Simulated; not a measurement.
# Excited configurations of U²⁸⁺

One table from this session's results is given with a row withheld; the runs are named, their logs left out.

The numbers are computed with a radial shooting solver on a logarithmic mesh, Libxc functionals (Dirac Kohn-Sham, LDA (Slater exchange, Perdew-Wang correlation), spin-unpolarised, spherical densities, point nucleus; open shells are shared between the two j in proportion to 2j + 1), except any that are marked as measured or tabulated.

### The system

```
element       : uranium (Z = 92)
charge        : +28
electrons     : 64
configuration : [Kr] 4d10 4f14 5s2 5p2
```

Outer shells as boxes (Hund's rule):

U²⁸⁺
```
[Kr] core
4d [↑↓][↑↓][↑↓][↑↓][↑↓]
4f [↑↓][↑↓][↑↓][↑↓][↑↓][↑↓][↑↓]
5s [↑↓]
5p [↑ ][↑ ][  ]
```

The first run:

Input:

```text
Z 92
configuration [Kr] 4d10 4f14 5s2 5p2
relativity Dirac
functional lda,pw
spin unpolarised
j_filling average
nucleus point
c 137.035999084
```

Steps of the session up to this table: Ground configuration: [Kr] 4d10 4f14 5s2 5p2.

One of the session's tables, all rows but one given; the rest of the session is left out.

It belongs to the step «Ground configuration: [Kr] 4d10 4f14 5s2 5p2». From the orbitals of this run (lengths in bohr):

| level | <r> | outermost maximum (interpolated) | 90 % within | nodes |
| --- | --- | --- | --- | --- |
| 4p3/2 | 0.3511 | 0.334 | 0.506 | 2 |
| 4d3/2 | 0.3461 | 0.321 | 0.511 | 1 |
| 4d5/2 | 0.3564 | 0.330 | 0.525 | 1 |
| 4f5/2 | 0.3405 | 0.279 | 0.523 | 0 |
| 4f7/2 | ? | ? | ? | ? |
| 5s1/2 | 0.6192 | 0.609 | 0.864 | 4 |
| 5p1/2 | 0.6329 | 0.621 | 0.888 | 3 |
| 5p3/2 | 0.6856 | 0.678 | 0.959 | 3 |

**Question.** Estimate the row for 4f7/2.

**Answer.** <r>: 0.3453; outermost maximum (interpolated): 0.283; 90 % within: 0.530; nodes: 0. In the column «<r>» it lies between 4f5/2 (0.3405) and 4d3/2 (0.3461).

Limits of these values: Spin polarisation and multiplet splitting are left out, so open shells lie too high by an amount that depends on their filling.

Timing: 12 timed runs behind this needed 0.16 to 0.18 s of wall time each (median 0.17 s), on one thread (processor not recorded).
